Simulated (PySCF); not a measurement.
**pentafluoroethane (C₂HF₅): NMR shifts at several levels of theory**

Aim: compute the NMR shifts of pentafluoroethane (C₂HF₅) (`FC(F)C(F)(F)F`) at several levels, and see how far they spread and what each costs.

Programs: PySCF 2.14.0, with density-fitted response routines of our own. Each step states its level of theory. These are calculated values for one molecule in the gas phase, unless marked as measured. Atoms count from 0, in the outputs and in this text.

**The experiment to reproduce.**

From Wikipedia, Fluorine-19 nuclear magnetic resonance spectroscopy: 19F shift of F0, F2 against CFCl3 (phase not stated) -141 ppm.

The results are compared with them further down.

### Step 1. The starting structure

8 atoms, charge 0, multiplicity 1; geometry from: GFN2-xTB.

Bonds of the start (Å): F0–C1 1.34, C1–F2 1.34, C1–C3 1.55, C3–F4 1.33, C3–F5 1.33, C3–F6 1.33, C1–H7 1.10.

### Step 2. Optimising the geometry at PBE0-D3(BJ)/def2-SVP

The job: settings as JSON, then the geometry in Å.

```
{"job": {"xc": "PBE0", "basis": "def2-SVP", "d3": "d3bj", "grid": 1, "kind": "geom"}, "charge": 0, "multiplicity": 1}
F      1.103790    -1.199916     0.668488
C      0.782421    -0.119275    -0.057405
F      1.422410     0.936340     0.466001
C     -0.748491     0.113000     0.001981
F     -1.194050     0.297657     1.236333
F     -1.077875     1.183827    -0.722777
F     -1.389136    -0.935474    -0.518340
H      1.109988    -0.266747    -1.098846
```

Standard output:

```text
step   0  E = -575.03673427  max force = 0.006439
step   1  E = -575.03692007  max force = 0.010846
step   2  E = -575.03743659  max force = 0.003791
step   3  E = -575.03749567  max force = 0.001983
step   4  E = -575.03750376  max force = 0.000303
optimisation converged
```

Wall time 18 s (1 thread, shared host).

Along the way:

```
step  energy from step 0 (eV)  largest force component (eV/Å)
   0                   0.0000                          0.3311
   1                  -0.0051                          0.5577
   2                  -0.0191                          0.1949
   3                  -0.0207                          0.1020
   4                  -0.0209                          0.0156
```

Close pairs (by a distance rule), those that changed most:

```
 bond  before (Å)  after (Å)  change (Å)
C1–C3       1.550      1.530      -0.020
C3–F6       1.334      1.329      -0.006
C3–F5       1.334      1.329      -0.005
C1–F2       1.341      1.338      -0.003
C1–H7       1.102      1.104      +0.002
F0–C1       1.341      1.339      -0.002
C3–F4       1.325      1.324      -0.001
```

The end geometry stands in the next job.

```
                         at the end point                value
  point group (found at 0.08 Å tolerance)                   Cs
rotational constants (GHz, main isotopes)  3.710, 2.438, 2.019
                        dipole moment (D)                 1.45
```

### Step 3. Shielding tensors: BHandHLYP/pcSseg-2

The job: settings as JSON, then the geometry in Å.

```
{"job": {"kind": "nmr", "xc": "BHandHLYP", "basis": "pcSseg-2", "pop": false}, "charge": 0, "multiplicity": 1}
F     -0.090836    -1.731716     0.183181
C      0.349673    -0.594849    -0.369516
F      1.668664    -0.486444    -0.171230
C     -0.351250     0.586835     0.303370
F     -0.093376     0.624865     1.601418
F      0.060637     1.723826    -0.248935
F     -1.663923     0.481189     0.127936
H      0.134543    -0.597140    -1.452361
```

Method: GIAO BHandHLYP/pcSseg-2 NMR shielding, non-relativistic, gas phase.

Standard output:

```text
coarse grid: 8224 points
cycle   1  E = -575.8368136166  dE =  1.337e+00  |g| = 1.162e+00  |ddm| = 1.905e+00
cycle   2  E = -575.7766868113  dE =  6.013e-02  |g| = 1.392e+00  |ddm| = 9.885e-01
cycle   3  E = -576.0583624782  dE = -2.817e-01  |g| = 5.625e-02  |ddm| = 5.170e-01
cycle   4  E = -576.0588494250  dE = -4.869e-04  |g| = 2.457e-02  |ddm| = 3.980e-02
cycle   5  E = -576.0589428452  dE = -9.342e-05  |g| = 5.892e-03  |ddm| = 1.450e-02
cycle   6  E = -576.0589478227  dE = -4.978e-06  |g| = 2.110e-03  |ddm| = 3.131e-03
final grid: 85808 points
cycle   7  E = -576.0504330766  dE = -3.453e-05  |g| = 3.500e-03  |ddm| = 1.588e-02
cycle   8  E = -576.0504328537  dE =  2.229e-07  |g| = 3.757e-03  |ddm| = 2.566e-03
cycle   9  E = -576.0504347825  dE = -1.929e-06  |g| = 1.689e-04  |ddm| = 1.316e-03
cycle  10  E = -576.0504347867  dE = -4.180e-09  |g| = 7.301e-05  |ddm| = 1.135e-04
cycle  11  E = -576.0504347876  dE = -9.379e-10  |g| = 1.411e-05  |ddm| = 3.908e-05
converged SCF energy = -576.0504347876

GIAO shielding tensors (ppm)
atom      isotropic    diamagn.    paramagn.     s11        s22        s33       span
  0 F      340.391     466.337    -125.946    238.656    364.121    418.396    179.741
  1 C       74.214     237.040    -162.826     58.969     77.921     85.752     26.782
  2 F      340.716     466.323    -125.607    239.569    363.648    418.932    179.363
  3 C       61.360     239.007    -177.647     53.098     64.023     66.959     13.860
  4 F      293.999     467.271    -173.272    213.600    300.645    367.753    154.153
  5 F      282.870     467.595    -184.724    200.733    287.115    360.763    160.031
  6 F      283.169     467.598    -184.428    201.320    288.065    360.123    158.803
  7 H       25.903      28.192      -2.289     23.840     24.776     29.093      5.253
```

Wall time 28 s (1 thread, shared host).

Shifts follow as δ = σ(reference) − σ, with reference shieldings (ppm) from runs at the same level and on the same kind of geometry: 1H TMS 31.45, 13C TMS 184.3, 19F CFCl3 202.0. The references are single molecules in the gas phase, so shifts against H2O, NH3, PH3, H3PO4 or CFCl3 are not on the usual liquid scales and can be off by tens of ppm. Atoms listed in one row are averaged.

```
     atoms                          environment  σ (ppm)  δ (ppm)  measured
        C3                           CF3 carbon     61.4    122.9         –
        C1                 sp3 CH bonded to 2 F     74.2    110.1         –
        H7  hydrogen on an sp3 CH bonded to 2 F    25.90     5.55         –
F4, F5, F6              fluorine of a CF3 group    286.7    -84.7         –
    F0, F2              fluorine of a CF2 group    340.6   -138.5    -141.0
```

Measured data from: Wikipedia, Fluorine-19 nuclear magnetic resonance spectroscopy, against CFCl3.

### Step 4. Nuclear shieldings: wB97X-D/pcSseg-2

Same as in step 3 but for these lines:

```diff
@@ -1,2 +1,2 @@
-{"job": {"kind": "nmr", "xc": "BHandHLYP", "basis": "pcSseg-2", "pop": false}, "charge": 0, "multiplicity": 1}
+{"job": {"kind": "nmr", "xc": "wB97X-D", "basis": "pcSseg-2", "pop": false}, "charge": 0, "multiplicity": 1}
 F     -0.090836    -1.731716     0.183181
```

Level: GIAO wB97X-D/pcSseg-2 NMR shielding, non-relativistic, gas phase.

Standard output:

```text
coarse grid: 8224 points
cycle   1  E = -575.8733475874  dE =  1.353e+00  |g| = 1.227e+00  |ddm| = 1.912e+00
cycle   2  E = -575.7909065875  dE =  8.244e-02  |g| = 1.530e+00  |ddm| = 1.059e+00
cycle   3  E = -576.1206408035  dE = -3.297e-01  |g| = 5.922e-02  |ddm| = 5.433e-01
cycle   4  E = -576.1211419521  dE = -5.011e-04  |g| = 2.339e-02  |ddm| = 3.893e-02
cycle   5  E = -576.1212251087  dE = -8.316e-05  |g| = 7.606e-03  |ddm| = 1.522e-02
cycle   6  E = -576.1212333073  dE = -8.199e-06  |g| = 2.354e-03  |ddm| = 3.913e-03
final grid: 85808 points
cycle   7  E = -576.1173213565  dE = -2.763e-04  |g| = 1.389e-02  |ddm| = 4.174e-02
cycle   8  E = -576.1173195939  dE =  1.763e-06  |g| = 1.453e-02  |ddm| = 9.185e-03
cycle   9  E = -576.1173452750  dE = -2.568e-05  |g| = 1.059e-03  |ddm| = 4.573e-03
cycle  10  E = -576.1173454704  dE = -1.954e-07  |g| = 3.583e-04  |ddm| = 6.912e-04
cycle  11  E = -576.1173454934  dE = -2.298e-08  |g| = 4.924e-05  |ddm| = 2.752e-04
cycle  12  E = -576.1173454938  dE = -4.211e-10  |g| = 3.102e-05  |ddm| = 5.449e-05
converged SCF energy = -576.1173454938

GIAO shielding tensors (ppm)
atom      isotropic    diamagn.    paramagn.     s11        s22        s33       span
  0 F      331.306     465.804    -134.498    230.998    353.094    409.826    178.828
  1 C       69.901     239.796    -169.895     51.189     75.089     83.426     32.237
  2 F      331.650     465.787    -134.137    231.966    352.620    410.363    178.396
  3 C       55.696     241.238    -185.542     44.641     59.844     62.603     17.963
  4 F      284.149     466.797    -182.647    206.561    290.986    354.901    148.340
  5 F      272.611     467.131    -194.520    193.051    276.909    347.874    154.822
  6 F      272.877     467.138    -194.261    193.617    277.843    347.172    153.555
  7 H       25.729      28.251      -2.522     23.731     24.726     28.730      4.999
```

It took 42 s on 1 thread, shared host.

Key values: δ C3 128.7, C1 114.5, F4 -90.1, F0 -145.1, H7 5.63 ppm (means over like atoms).

### Step 5. NMR shieldings: HF/pcSseg-2

Same as in step 4 but for these lines:

```diff
@@ -1,2 +1,2 @@
-{"job": {"kind": "nmr", "xc": "wB97X-D", "basis": "pcSseg-2", "pop": false}, "charge": 0, "multiplicity": 1}
+{"job": {"kind": "nmr", "xc": "HF", "basis": "pcSseg-2", "pop": false}, "charge": 0, "multiplicity": 1}
 F     -0.090836    -1.731716     0.183181
```

With the program's defaults for keys left out, this is: GIAO HF/pcSseg-2 NMR shielding, non-relativistic, gas phase.

Standard output:

```text
final grid: 85808 points
cycle   1  E = -573.4839657331  dE =  1.466e+00  |g| = 1.196e+00  |ddm| = 1.904e+00
cycle   2  E = -573.6608795776  dE = -1.769e-01  |g| = 7.718e-01  |ddm| = 8.469e-01
cycle   3  E = -573.7485150109  dE = -8.764e-02  |g| = 8.052e-02  |ddm| = 2.925e-01
cycle   4  E = -573.7502030741  dE = -1.688e-03  |g| = 2.487e-02  |ddm| = 6.546e-02
cycle   5  E = -573.7504025551  dE = -1.995e-04  |g| = 4.906e-03  |ddm| = 2.439e-02
cycle   6  E = -573.7504151920  dE = -1.264e-05  |g| = 1.575e-03  |ddm| = 6.090e-03
cycle   7  E = -573.7504159219  dE = -7.299e-07  |g| = 5.505e-04  |ddm| = 1.252e-03
cycle   8  E = -573.7504160089  dE = -8.709e-08  |g| = 1.074e-04  |ddm| = 4.432e-04
cycle   9  E = -573.7504160131  dE = -4.163e-09  |g| = 2.440e-05  |ddm| = 1.073e-04
cycle  10  E = -573.7504160134  dE = -2.667e-10  |g| = 8.204e-06  |ddm| = 2.980e-05
converged SCF energy = -573.7504160134

GIAO shielding tensors (ppm)
atom      isotropic    diamagn.    paramagn.     s11        s22        s33       span
  0 F      365.187     465.321    -100.134    268.403    385.898    441.260    172.857
  1 C       91.509     236.021    -144.512     80.828     92.522    101.177     20.350
  2 F      365.453     465.309     -99.855    269.161    385.478    441.720    172.559
  3 C       81.041     238.022    -156.980     76.612     81.761     84.751      8.139
  4 F      318.865     466.114    -147.248    239.520    327.782    389.295    149.775
  5 F      309.758     466.464    -156.706    229.044    316.796    383.434    154.390
  6 F      310.054     466.464    -156.410    229.567    317.682    382.914    153.347
  7 H       26.394      28.057      -1.663     24.174     24.937     30.071      5.897
```

It took 20 s on 1 thread, shared host.

This run: δ C3 110.4, C1 100.0, F4 -67.6, F0 -120.0, H7 5.29 ppm (means over like atoms).

### Step 6. NMR shieldings: PBE/pcSseg-2

Same as in step 5 but for these lines:

```diff
@@ -1,2 +1,2 @@
-{"job": {"kind": "nmr", "xc": "HF", "basis": "pcSseg-2", "pop": false}, "charge": 0, "multiplicity": 1}
+{"job": {"kind": "nmr", "xc": "PBE", "basis": "pcSseg-2", "pop": false}, "charge": 0, "multiplicity": 1}
 F     -0.090836    -1.731716     0.183181
```

Method: GIAO PBE/pcSseg-2 NMR shielding, non-relativistic, gas phase.

Standard output:

```text
coarse grid: 8224 points
cycle   1  E = -575.5701849222  dE =  1.168e+00  |g| = 1.072e+00  |ddm| = 1.953e+00
cycle   2  E = -575.0184452836  dE =  5.517e-01  |g| = 2.224e+00  |ddm| = 1.248e+00
cycle   3  E = -575.7358856857  dE = -7.174e-01  |g| = 7.613e-02  |ddm| = 8.725e-01
cycle   4  E = -575.7364143239  dE = -5.286e-04  |g| = 5.882e-02  |ddm| = 6.973e-02
cycle   5  E = -575.7369256861  dE = -5.114e-04  |g| = 1.746e-02  |ddm| = 2.935e-02
cycle   6  E = -575.7369693912  dE = -4.371e-05  |g| = 4.196e-03  |ddm| = 9.496e-03
cycle   7  E = -575.7369720435  dE = -2.652e-06  |g| = 1.138e-03  |ddm| = 2.507e-03
final grid: 85808 points
cycle   8  E = -575.7287545663  dE = -1.587e-04  |g| = 1.009e-02  |ddm| = 3.832e-02
cycle   9  E = -575.7287122463  dE =  4.232e-05  |g| = 1.951e-02  |ddm| = 1.197e-02
cycle  10  E = -575.7287718786  dE = -5.963e-05  |g| = 1.090e-03  |ddm| = 7.508e-03
cycle  11  E = -575.7287720787  dE = -2.001e-07  |g| = 4.178e-04  |ddm| = 9.672e-04
cycle  12  E = -575.7287721087  dE = -3.000e-08  |g| = 8.223e-05  |ddm| = 2.678e-04
cycle  13  E = -575.7287721094  dE = -6.696e-10  |g| = 4.794e-05  |ddm| = 5.388e-05
cycle  14  E = -575.7287721097  dE = -3.056e-10  |g| = 1.205e-05  |ddm| = 2.300e-05
converged SCF energy = -575.7287721097

GIAO shielding tensors (ppm)
atom      isotropic    diamagn.    paramagn.     s11        s22        s33       span
  0 F      309.919     466.926    -157.007    208.315    331.606    389.835    181.520
  1 C       60.621     240.108    -179.487     38.210     68.342     75.312     37.101
  2 F      310.322     466.910    -156.588    209.401    331.125    390.439    181.038
  3 C       45.786     241.661    -195.875     31.496     51.645     54.218     22.721
  4 F      265.779     468.127    -202.348    190.602    271.453    335.284    144.682
  5 F      252.246     468.329    -216.083    174.816    255.049    326.873    152.057
  6 F      252.505     468.341    -215.836    175.422    256.017    326.077    150.655
  7 H       25.299      28.640      -3.341     23.340     24.501     28.056      4.716
```

Wall time 36 s (1 thread, shared host).

Key values: δ C3 133.6, C1 118.8, F4 -113.9, F0 -167.2, H7 5.88 ppm (means over like atoms).

### Step 7. Shielding tensors: WP04/pcSseg-2

Same as in step 6 but for these lines:

```diff
@@ -1,2 +1,2 @@
-{"job": {"kind": "nmr", "xc": "PBE", "basis": "pcSseg-2", "pop": false}, "charge": 0, "multiplicity": 1}
+{"job": {"kind": "nmr", "xc": "WP04", "basis": "pcSseg-2", "pop": false}, "charge": 0, "multiplicity": 1}
 F     -0.090836    -1.731716     0.183181
```

With the program's defaults for keys left out, this is: GIAO WP04/pcSseg-2 NMR shielding, non-relativistic, gas phase.

Standard output:

```text
coarse grid: 8224 points
cycle   1  E = -586.0301878597  dE =  1.296e+00  |g| = 1.659e+00  |ddm| = 1.915e+00
cycle   2  E = -585.2001046820  dE =  8.301e-01  |g| = 2.911e+00  |ddm| = 1.600e+00
cycle   3  E = -586.4003809909  dE = -1.200e+00  |g| = 1.417e-01  |ddm| = 1.131e+00
cycle   4  E = -586.4035429556  dE = -3.162e-03  |g| = 6.834e-02  |ddm| = 1.189e-01
cycle   5  E = -586.4042601254  dE = -7.172e-04  |g| = 2.378e-02  |ddm| = 3.614e-02
cycle   6  E = -586.4043377557  dE = -7.763e-05  |g| = 4.716e-03  |ddm| = 1.032e-02
cycle   7  E = -586.4043408868  dE = -3.131e-06  |g| = 8.651e-04  |ddm| = 2.326e-03
final grid: 85808 points
cycle   8  E = -586.3894545827  dE = -1.481e-04  |g| = 6.460e-03  |ddm| = 3.623e-02
cycle   9  E = -586.3894455609  dE =  9.022e-06  |g| = 1.022e-02  |ddm| = 6.356e-03
cycle  10  E = -586.3894610055  dE = -1.544e-05  |g| = 5.010e-04  |ddm| = 3.771e-03
cycle  11  E = -586.3894610330  dE = -2.746e-08  |g| = 2.996e-04  |ddm| = 4.626e-04
cycle  12  E = -586.3894610498  dE = -1.686e-08  |g| = 4.608e-05  |ddm| = 1.864e-04
cycle  13  E = -586.3894610501  dE = -2.444e-10  |g| = 2.075e-05  |ddm| = 2.646e-05
converged SCF energy = -586.3894610501

GIAO shielding tensors (ppm)
atom      isotropic    diamagn.    paramagn.     s11        s22        s33       span
  0 F      322.070     469.593    -147.523    219.829    354.896    391.485    171.656
  1 C       55.303     239.857    -184.554     35.269     60.542     70.099     34.829
  2 F      322.413     469.576    -147.163    220.745    354.421    392.074    171.329
  3 C       39.728     241.386    -201.658     28.324     43.874     46.985     18.661
  4 F      275.255     470.401    -195.146    193.512    274.814    357.438    163.927
  5 F      266.159     470.729    -204.570    182.691    263.490    352.297    169.606
  6 F      266.431     470.730    -204.299    183.264    264.444    351.585    168.321
  7 H       25.869      28.296      -2.427     24.080     24.892     28.635      4.555
```

Wall time 28 s (1 thread, shared host).

Key values: δ C3 132.4, C1 116.8, F4 -91.9, F0 -144.9, H7 5.74 ppm (means over like atoms).

### Step 8. Shielding tensors: B3LYP/pcSseg-2

Same as in step 7 but for these lines:

```diff
@@ -1,2 +1,2 @@
-{"job": {"kind": "nmr", "xc": "WP04", "basis": "pcSseg-2", "pop": false}, "charge": 0, "multiplicity": 1}
+{"job": {"kind": "nmr", "xc": "B3LYP", "basis": "pcSseg-2", "pop": false}, "charge": 0, "multiplicity": 1}
 F     -0.090836    -1.731716     0.183181
```

With the program's defaults for keys left out, this is: GIAO B3LYP/pcSseg-2 NMR shielding, non-relativistic, gas phase.

Standard output:

```text
coarse grid: 8224 points
cycle   1  E = -576.0931844073  dE =  1.242e+00  |g| = 1.155e+00  |ddm| = 1.926e+00
cycle   2  E = -575.7450438984  dE =  3.481e-01  |g| = 1.949e+00  |ddm| = 1.156e+00
cycle   3  E = -576.2935628226  dE = -5.485e-01  |g| = 4.850e-02  |ddm| = 7.329e-01
cycle   4  E = -576.2937444936  dE = -1.817e-04  |g| = 3.431e-02  |ddm| = 3.193e-02
cycle   5  E = -576.2938921078  dE = -1.476e-04  |g| = 1.130e-02  |ddm| = 1.614e-02
cycle   6  E = -576.2939092590  dE = -1.715e-05  |g| = 1.441e-03  |ddm| = 4.338e-03
cycle   7  E = -576.2939095173  dE = -2.583e-07  |g| = 6.730e-04  |ddm| = 8.955e-04
final grid: 85808 points
cycle   8  E = -576.2810683343  dE = -8.099e-05  |g| = 5.189e-03  |ddm| = 2.542e-02
cycle   9  E = -576.2810636298  dE =  4.705e-06  |g| = 7.756e-03  |ddm| = 4.492e-03
cycle  10  E = -576.2810721484  dE = -8.519e-06  |g| = 3.508e-04  |ddm| = 2.728e-03
cycle  11  E = -576.2810721623  dE = -1.391e-08  |g| = 2.003e-04  |ddm| = 3.025e-04
cycle  12  E = -576.2810721696  dE = -7.263e-09  |g| = 3.097e-05  |ddm| = 1.170e-04
cycle  13  E = -576.2810721697  dE = -1.023e-10  |g| = 1.390e-05  |ddm| = 1.769e-05
converged SCF energy = -576.2810721697

GIAO shielding tensors (ppm)
atom      isotropic    diamagn.    paramagn.     s11        s22        s33       span
  0 F      322.582     467.008    -144.426    219.921    347.042    400.782    180.862
  1 C       63.451     237.868    -174.417     44.460     69.372     76.522     32.062
  2 F      322.950     466.992    -144.042    220.934    346.548    401.368    180.434
  3 C       49.259     239.738    -190.479     37.837     53.574     56.365     18.527
  4 F      277.543     468.053    -190.510    198.729    282.879    351.020    152.291
  5 F      265.114     468.340    -203.226    184.264    267.820    343.257    158.993
  6 F      265.397     468.346    -202.949    184.874    268.787    342.531    157.657
  7 H       25.655      28.451      -2.796     23.689     24.759     28.517      4.828
```

Run time: 27 s. Hardware: 1 thread, shared host.

In short: δ C3 129.9, C1 115.7, F4 -99.6, F0 -153.0, H7 5.73 ppm (means over like atoms).

### Step 9. Side by side: NMR shifts

Shifts (ppm), means over like atoms, with basis size and wall time (the measured row can stand on another reference than the computed rows):

```
               run     C3     C1    H7      F4      F0  functions  time
BHandHLYP/pcSseg-2  122.9  110.1  5.55   -84.7  -138.5        266  28 s
  wB97X-D/pcSseg-2  128.7  114.5  5.63   -90.1  -145.1        266  42 s
       HF/pcSseg-2  110.4  100.0  5.29   -67.6  -120.0        266  20 s
      PBE/pcSseg-2  133.6  118.8  5.88  -113.9  -167.2        266  36 s
     WP04/pcSseg-2  132.4  116.8  5.74   -91.9  -144.9        266  28 s
    B3LYP/pcSseg-2  129.9  115.7  5.73   -99.6  -153.0        266  27 s
          measured      –      –     –       –  -141.0          –     –
```

Measured: Wikipedia, Fluorine-19 nuclear magnetic resonance spectroscopy.

### Step 10. Results

| quantity | value |
| --- | --- |
| point group | Cs |
| rotational constants (main isotopes) | 3.71, 2.44, 2.02 GHz |
| 13C shifts against TMS (BHandHLYP/pcSseg-2) | 122.9, 110.1 ppm |
| 1H shifts against TMS (BHandHLYP/pcSseg-2) | 5.55 ppm |
| 19F shifts against CFCl3 (BHandHLYP/pcSseg-2, means over atoms taken as alike) | -84.7, -138.5 ppm |
| measured, and computed on the same scale | F0 δ -141.0, -138.5 ppm |
| range of the shift of F0 | -167.2 to -120.0 ppm |

What this shows: Single values in the summary come from the first run of each kind that ended normally (BHandHLYP/pcSseg-2), which need not be the best level. Over 4 steps the energy fell by 0.021 eV; of the close pairs, C1–C3 changed most, 1.550 to 1.530 Å. At BHandHLYP/pcSseg-2: Shielding is most anisotropic at F0, F2 (span 180 ppm, paramagnetic term -126 ppm). The one measured 19F shift is missed by +2.5 ppm (computed less measured, unscaled). Vibration, temperature and solvent are missing from the calculation, so part of the miss against the measured shifts is not the functional's. Across the 6 runs the shift of F0 (with its like atoms) moves most, between -167.2 (PBE/pcSseg-2) and -120.0 ppm (HF/pcSseg-2). For the one measured 19F shift, BHandHLYP/pcSseg-2 misses least (2.5 ppm, 28 s) and PBE/pcSseg-2 most (26.2 ppm, 36 s); the quickest, HF/pcSseg-2, misses by 21.0 ppm in 20 s. One molecule ranks no method: errors cancel, and vibration and temperature are missing from all runs.
